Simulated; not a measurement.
**Ta in [Xe] 4f14 5d3 6s2: an all-electron calculation**

Aim: the levels, the sizes of the orbitals and the parts of the energy of neutral tantalum.

The numbers are computed with a radial shooting solver on a logarithmic mesh, Libxc functionals (Dirac Kohn-Sham, PBE, spin-unpolarised, spherical densities, point nucleus; open shells fill j = l - 1/2 first), except any that are marked as measured or tabulated.

## Step 1: What is computed

| Quantity | Value |
| --- | --- |
| element | tantalum (Z = 73) |
| charge | 0 |
| electrons | 73 |
| configuration | [Xe] 4f14 5d3 6s2 |

## Step 2: The run

Input:

```text
Z 73
configuration [Xe] 4f14 5d3 6s2 6p0 7s0
relativity Dirac
functional pbe,pbe
spin unpolarised
j_filling energy
nucleus point
c 137.035999084
```

Started as:

```
$ python run_ks.py task.json out
```

This one command runs every case of the session in turn.

**Question.** What will this run give?

As calculated:

```
                        quantity                   value
                    total energy     -15625.9339 hartree
exchange-correlation share of it                  2.03 %
                            −T/E                  1.1228
          highest occupied level        5d3/2, -3.738 eV
    most extended occupied level  6s1/2, <r> = 3.32 bohr
 radius at density 0.001 e/bohr³               4.89 bohr
    maxima of the radial density                       4
         ionisation energy, NIST         7.550 (exp.) eV
```

What this shows: 6 principal shells are occupied and 4 maxima appear in the radial density; where shells overlap, one shows as a shoulder or not at all. −T/E is 1.123: with relativity the kinetic term as defined here no longer equals −E. The top level binds by 3.738 eV, 50 % of the NIST ionisation energy of 7.550 eV; the potential of a semilocal functional falls off too fast, so its top eigenvalue is too shallow. Spin polarisation and multiplet splitting are left out.

**Sources of the measured values.**

NIST reports: ionisation energy of Ta 7.54957 eV.

Timing: the run behind this took 0.3 s of wall time on one thread of Intel Xeon Platinum 8259CL. The host was shared with other jobs.
